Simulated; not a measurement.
# TiAl₃: a normal mode against strain, part 2 of 2

A grid of calculations on TiAl3 (I4/mmm, No. 139; 4 atoms in the cell), to see where the energy is lowest and how it rises around there.

DFT PBEsol, scalar-relativistic, plane waves, PAW.

## 6. Grid point (0.000 Å, 2.33 %)

Contents of input.yaml:

```yaml
crystal:
  lattice:
    - [-1.8853476793, 1.8853476793, 4.3762109392]
    - [1.8853476793, -1.8853476793, 4.3762109392]
    - [1.8853476793, 1.8853476793, -4.3762109392]
  atoms:
    - { symbol: Ti, position: [0.0, 0.0, 0.0] }
    - { symbol: Al, position: [0.5, 0.5, 0.0] }
    - { symbol: Al, position: [0.75, 0.25, 0.5] }
    - { symbol: Al, position: [0.25, 0.75, 0.5] }
basis:
  ecutwfc: 520.0
kpoints:
  mp_grid: { grid: [14, 14, 14] }
hamiltonian:
  xc: pbesol
  pseudopotentials: { kind: paw, paw: { folder: soft_1 } }
scf:
  occupations: { method: gaussian, width: 0.15 }
output:
  forces: true
  stress: true
  eigenvalues: true
```

Run with:

```console
dft run input.yaml --threads 2 --pin off --max-ram 4096MiB --backend cpu --events-out ev --progress --plain --runs-dir out
```

Output:

```text
[... 34 lines left out ...]
SCF 1 converged in 7 iterations: F = -4049.144422 eV  dr2 = 3.36e-9
SCF converged after 7 iterations
Free energy (F): -4049.144422 eV
Harris-Foulkes:  -4049.144422 eV  (|F-HF|=1.88e-9)
Internal energy: -4049.126990 eV  (E = F + TS)
E sigma→0 (E₀):  -4049.135706 eV
Entropy (-TS):   -0.017433 eV (-4.358 meV/atom)
Fermi energy:    9.653171 eV
--- Per-component energies (eV) ---
  E_band       = -149.788099
  E_kinetic    = 351.520586
  E_local      = -1248.805755  (includes V_loc(G=0)·N_el)
  E_nonlocal   = 94.088797
  E_hartree    = 536.479286
  E_xc         = -229.097291
  E_vxc        = -235.111526  (∫ρ·V_xc dr)
  E_paw        = -2388.234457  (= ΣΔE_a)
  E_vpaw       = -184.438043  (= ΣTr[D̂ρ^β])
  E_aug_tail   = -0.000022  (compensation charges beyond the density's cutoff)
  E_ewald      = -1165.274935
  E_core_change = 0.196802  (= ΣΔE_core)
  E_smearing   = -0.017433  (= −TS)
  E_closure    = 0.000000  (closes the sum)
  Σ components = -4049.144422   (vs F -4049.144422, Δ=0.00e0)
--- Forces (eV/Å), atoms counted from 1 ---
  atom   1  Ti     0.00000000     0.00000000    -0.00000000
  atom   2  Al     0.00000000     0.00000000     0.00000000
  atom   3  Al    -0.00000000     0.00000000     0.00000000
  atom   4  Al     0.00000000     0.00000000     0.00000000
  max |Σ_I F_I| component: 1.91e-17 eV/Å
--- Stress (GPa, compression-positive) ---
        2.571784      -0.000000      -0.000000
       -0.000000       2.571784      -0.000000
        0.000000       0.000000      -4.266351
  P = ⅓ Tr σ = 0.2924 GPa (2.924 kbar)
--- Band table (eV; the first three rows and the last of 244) ---
  k-point 0: bands = ["-46.5076", "-22.9302", "-22.9302", "-22.8741", "-0.4920", "6.4944", "6.7706", "8.2659", "8.5386", "8.5386", "10.5480", "11.5966", "11.5966", "11.8978", "12.3544"]
  k-point 1: bands = ["-46.5074", "-22.9319", "-22.9316", "-22.8738", "-0.3823", "6.5906", "6.7433", "8.1577", "8.2073", "8.4720", "10.0922", "11.6982", "11.7130", "11.7381", "12.5957"]
  k-point 2: bands = ["-46.5070", "-22.9364", "-22.9355", "-22.8731", "-0.0560", "6.6510", "6.8592", "7.5087", "7.9017", "8.3296", "9.1938", "11.6083", "11.8500", "11.8905", "12.8101"]
  k-point 243: bands = ["-46.5076", "-22.9304", "-22.9304", "-22.8768", "1.0163", "1.9984", "7.7571", "8.9316", "8.9316", "9.3759", "10.3880", "10.3880", "10.6452", "12.6661", "14.5486"]
```

Wall time 19 s (2 threads of Arm Neoverse N1, shared host); peak memory 0.55 GiB.

That is 31 meV from the zero.

## 7. Grid point (0.000 Å, 4.67 %)

input.yaml, as its differences from that of step 6:

```diff
@@ -2,5 +2,5 @@
   lattice:
-    - [-1.8853476793, 1.8853476793, 4.3762109392]
-    - [1.8853476793, -1.8853476793, 4.3762109392]
-    - [1.8853476793, 1.8853476793, -4.3762109392]
+    - [-1.8630291, 1.8630291, 4.4762826053]
+    - [1.8630291, -1.8630291, 4.4762826053]
+    - [1.8630291, 1.8630291, -4.4762826053]
   atoms:
@@ -23 +23,5 @@
   eigenvalues: true
+  write_density: true
+  write_potential: true
+  elf: true
+  volumetric_format: npy
```

Run with:

```console
dft run input.yaml --threads 2 --pin off --max-ram 4096MiB --backend cpu --events-out ev --progress --plain --runs-dir out
```

Output:

```text
[... 34 lines left out ...]
SCF 1 converged in 7 iterations: F = -4049.051795 eV  dr2 = 3.30e-9
SCF converged after 7 iterations
Free energy (F): -4049.051795 eV
Harris-Foulkes:  -4049.051795 eV  (|F-HF|=1.90e-9)
Internal energy: -4049.036035 eV  (E = F + TS)
E sigma→0 (E₀):  -4049.043915 eV
Entropy (-TS):   -0.015760 eV (-3.940 meV/atom)
Fermi energy:    9.671522 eV
--- Per-component energies (eV) ---
  E_band       = -149.487945
  E_kinetic    = 351.686993
  E_local      = -1253.119985  (includes V_loc(G=0)·N_el)
  E_nonlocal   = 94.301536
  E_hartree    = 538.674687
  E_xc         = -229.152374
  E_vxc        = -235.173881  (∫ρ·V_xc dr)
  E_paw        = -2388.316193  (= ΣΔE_a)
  E_vpaw       = -184.531794  (= ΣTr[D̂ρ^β])
  E_aug_tail   = -0.000022  (compensation charges beyond the density's cutoff)
  E_ewald      = -1163.307479
  E_core_change = 0.196802  (= ΣΔE_core)
  E_smearing   = -0.015760  (= −TS)
  E_closure    = -0.000000  (closes the sum)
  Σ components = -4049.051795   (vs F -4049.051795, Δ=0.00e0)
--- Forces (eV/Å), atoms counted from 1 ---
  atom   1  Ti     0.00000000     0.00000000    -0.00000000
  atom   2  Al     0.00000000     0.00000000    -0.00000000
  atom   3  Al     0.00000000    -0.00000000     0.00000000
  atom   4  Al    -0.00000000     0.00000000    -0.00000000
  max |Σ_I F_I| component: 3.47e-18 eV/Å
--- Stress (GPa, compression-positive) ---
        5.546842       0.000000       0.000000
        0.000000       5.546842      -0.000000
        0.000000      -0.000000      -8.345351
  P = ⅓ Tr σ = 0.9161 GPa (9.161 kbar)
--- Band table (eV; the first three rows and the last of 244) ---
  k-point 0: bands = ["-46.4827", "-22.8971", "-22.8971", "-22.8671", "-0.4929", "6.2304", "6.5521", "8.3250", "8.6762", "8.6762", "10.6072", "11.8030", "11.8030", "11.9364", "12.5720"]
  k-point 1: bands = ["-46.4825", "-22.8990", "-22.8987", "-22.8668", "-0.3805", "6.3321", "6.5513", "8.2223", "8.3374", "8.5558", "10.1773", "11.7791", "11.8821", "11.8909", "12.7306"]
  k-point 2: bands = ["-46.4820", "-22.9042", "-22.9032", "-22.8659", "-0.0464", "6.5298", "6.6182", "7.6223", "7.9770", "8.2925", "9.2912", "11.6702", "11.9796", "12.0516", "12.8188"]
  k-point 243: bands = ["-46.4827", "-22.8972", "-22.8972", "-22.8695", "0.9003", "1.9730", "7.8887", "9.1330", "9.1330", "9.3418", "10.4365", "10.4365", "10.6844", "12.6096", "14.6425"]
```

Wall time 24 s (2 threads of Arm Neoverse N1, shared host); peak memory 0.56 GiB.

The maps below are laid out on this run's own conventional cell (a, b, c = 3.726, 3.726, 8.953 Å).

Density in a lattice plane of the grid's cell (edges 3.73 and 8.95 Å, at 0.000 of the third edge), which holds Ti and Al.

Values in e/Å³, 12 rows by 6 columns:
```
 1.71  0.44  0.18  0.18  0.18  0.44
 0.17  0.20  0.22  0.18  0.22  0.20
 0.15  0.19  0.15  0.05  0.15  0.19
 0.13  0.17  0.21  0.18  0.21  0.17
 0.15  0.21  0.20  0.18  0.20  0.21
 0.06  0.17  0.22  0.16  0.22  0.17
 0.15  0.21  0.20  0.18  0.20  0.21
 0.13  0.17  0.21  0.18  0.21  0.17
 0.15  0.19  0.15  0.05  0.15  0.19
 0.17  0.20  0.22  0.18  0.22  0.20
 1.71  0.44  0.18  0.18  0.18  0.44
12.18  2.94  0.18  0.16  0.18  2.94
```
Columns run along the first of these edges and rows up along the second, over one cell in 6 and 12 even steps from the bottom left corner. Atoms in the plane (fractional): Ti at (0.00, 0.00), Al at (0.00, 0.50), Al at (0.50, 0.75), Al at (0.50, 0.25).

ELF in the same plane.

Ten even steps from '0' (0.02) to '9' (1.00):
```
7621343126
2113565311
2245555542
4565101565
3453080354
2243101342
2245555542
2356666653
0156545651
9046545640
0156545651
2356666653
2245555542
2243101342
3453080354
4565101565
2245555542
2113565311
7621343126
5740242047
```
Columns run along the first of these edges and rows up along the second, over one cell in 10 and 20 even steps from the bottom left corner. Atoms in the plane (fractional): Ti at (0.00, 0.00), Al at (0.00, 0.50), Al at (0.50, 0.75), Al at (0.50, 0.25).

Both are smooth fields of the valence electrons: close to the nuclei they are not physical.

The highest ELF values outside the cores: 0.72 on the Al–Al line, 1.2 Å from Al; 0.71 beside Al, off the lines to its neighbours, 1.1 Å from Al.

On the map this point reads 124 meV.

## 8. The run at (0.000 Å, −4.67 %)

input.yaml, as its differences from that of step 7:

```diff
@@ -2,5 +2,5 @@
   lattice:
-    - [-1.8630291, 1.8630291, 4.4762826053]
-    - [1.8630291, -1.8630291, 4.4762826053]
-    - [1.8630291, 1.8630291, -4.4762826053]
+    - [-1.9521126602, 1.9521126602, 4.0768512541]
+    - [1.9521126602, -1.9521126602, 4.0768512541]
+    - [1.9521126602, 1.9521126602, -4.0768512541]
   atoms:
@@ -23,5 +23 @@
   eigenvalues: true
-  write_density: true
-  write_potential: true
-  elf: true
-  volumetric_format: npy
```

Run with:

```console
dft run input.yaml --threads 2 --pin off --max-ram 4096MiB --backend cpu --events-out ev --progress --plain --runs-dir out
```

Output:

```text
[... 34 lines left out ...]
SCF 1 converged in 7 iterations: F = -4049.062286 eV  dr2 = 9.75e-9
SCF converged after 7 iterations
Free energy (F): -4049.062286 eV
Harris-Foulkes:  -4049.062286 eV  (|F-HF|=6.90e-9)
Internal energy: -4049.037491 eV  (E = F + TS)
E sigma→0 (E₀):  -4049.049888 eV
Entropy (-TS):   -0.024795 eV (-6.199 meV/atom)
Fermi energy:    9.707916 eV
--- Per-component energies (eV) ---
  E_band       = -149.252935
  E_kinetic    = 351.895130
  E_local      = -1238.105294  (includes V_loc(G=0)·N_el)
  E_nonlocal   = 93.825886
  E_hartree    = 531.397391
  E_xc         = -229.152421
  E_vxc        = -235.197473  (∫ρ·V_xc dr)
  E_paw        = -2388.205782  (= ΣΔE_a)
  E_vpaw       = -184.462463  (= ΣTr[D̂ρ^β])
  E_aug_tail   = -0.000024  (compensation charges beyond the density's cutoff)
  E_ewald      = -1170.889178
  E_core_change = 0.196802  (= ΣΔE_core)
  E_smearing   = -0.024795  (= −TS)
  E_closure    = 0.000000  (closes the sum)
  Σ components = -4049.062286   (vs F -4049.062286, Δ=0.00e0)
--- Forces (eV/Å), atoms counted from 1 ---
  atom   1  Ti     0.00000000     0.00000000    -0.00000000
  atom   2  Al     0.00000000     0.00000000     0.00000000
  atom   3  Al     0.00000000     0.00000000     0.00000000
  atom   4  Al    -0.00000000     0.00000000    -0.00000000
  max |Σ_I F_I| component: 6.94e-18 eV/Å
--- Stress (GPa, compression-positive) ---
       -3.655093       0.000000       0.000000
        0.000000      -3.655093      -0.000000
        0.000000      -0.000000       8.365028
  P = ⅓ Tr σ = 0.3516 GPa (3.516 kbar)
--- Band table (eV; the first three rows and the last of 244) ---
  k-point 0: bands = ["-46.4972", "-22.9362", "-22.9362", "-22.8379", "-0.4694", "7.3495", "7.5817", "8.1222", "8.2113", "8.2113", "10.4227", "11.1124", "11.1124", "11.8570", "11.8619"]
  k-point 1: bands = ["-46.4971", "-22.9373", "-22.9371", "-22.8378", "-0.3670", "7.3498", "7.4299", "7.9064", "8.0039", "8.4249", "9.8847", "11.2448", "11.3277", "11.6776", "12.1908"]
  k-point 2: bands = ["-46.4968", "-22.9405", "-22.9398", "-22.8374", "-0.0624", "6.9752", "7.2613", "7.6463", "7.7309", "8.7191", "8.9565", "11.4632", "11.5105", "11.5285", "12.7235"]
  k-point 243: bands = ["-46.4971", "-22.9366", "-22.9366", "-22.8421", "1.4131", "2.1515", "7.3579", "8.3865", "8.3865", "9.4144", "10.3435", "10.3435", "10.6086", "12.8051", "14.3957"]
```

Wall time 17 s (2 threads of Arm Neoverse N1, shared host); peak memory 0.55 GiB.

Energy on the map's scale: 113 meV.

## 9. Energy over the grid

28 points were computed, 21 more follow by symmetry. Energies in meV, from the relaxed high-symmetry cell:

| strain +e along z and -e/2 along x and y (%) ↓, amplitude of mode 9 (343 cm⁻¹), largest displacement in the unstrained cell (Å) → | −0.113 | −0.075 | −0.038 | 0.000 | 0.038 | 0.075 | 0.113 |
| --- | --- | --- | --- | --- | --- | --- | --- |
| 7.00 | 464 | 361 | 299 | 278 | 299 | 361 | 464 |
| 4.67 | 296 | 200 | 143 | 124 | 143 | 200 | 296 |
| 2.33 | 192 | 102 | 49 | 31 | 49 | 102 | 192 |
| 0.00 | 150 | 66 | 17 | 0 | 17 | 66 | 150 |
| −2.33 | 168 | 90 | 44 | 28 | 44 | 90 | 168 |
| −4.67 | 243 | 171 | 127 | 113 | 127 | 171 | 243 |
| −7.00 | 371 | 303 | 263 | 250 | 263 | 303 | 371 |

The pressure (GPa) at each point:

| strain +e along z and -e/2 along x and y (%) ↓, amplitude of mode 9 (343 cm⁻¹), largest displacement in the unstrained cell (Å) → | −0.113 | −0.075 | −0.038 | 0.000 | 0.038 | 0.075 | 0.113 |
| --- | --- | --- | --- | --- | --- | --- | --- |
| 7.00 | 3.03 | 2.40 | 2.02 | 1.90 | 2.02 | 2.40 | 3.03 |
| 4.67 | 2.01 | 1.40 | 1.04 | 0.92 | 1.04 | 1.40 | 2.01 |
| 2.33 | 1.34 | 0.76 | 0.41 | 0.29 | 0.41 | 0.76 | 1.34 |
| 0.00 | 1.03 | 0.46 | 0.12 | 0.01 | 0.12 | 0.46 | 1.03 |
| −2.33 | 1.02 | 0.48 | 0.15 | 0.04 | 0.15 | 0.48 | 1.02 |
| −4.67 | 1.30 | 0.77 | 0.46 | 0.35 | 0.46 | 0.77 | 1.30 |
| −7.00 | 1.81 | 1.30 | 1.00 | 0.90 | 1.00 | 1.30 | 1.81 |

## 10. What came out

The summary covers parts 1 to 2.

| quantity | value |
| --- | --- |
| lowest point | (0.000 Å, 0.00 %), 0 meV |
| highest computed point | (−0.113 Å, 7.00 %), 464 meV above the lowest |
| pressure (GPa) | 0.01 at (0.000 Å, 0.00 %) to 3.03 at (−0.113 Å, 7.00 %); 0.01 at the lowest point |
| time for all points | 21 min on 2 threads, shared host |

The lowest computed point is at (0.000 Å, 0.00 %), which is the relaxed high-symmetry cell itself. The grid shows no well of another kind. The highest computed point, (−0.113 Å, 7.00 %), lies 464 meV above the lowest. Round the minimum the two coordinates are nearly uncoupled.
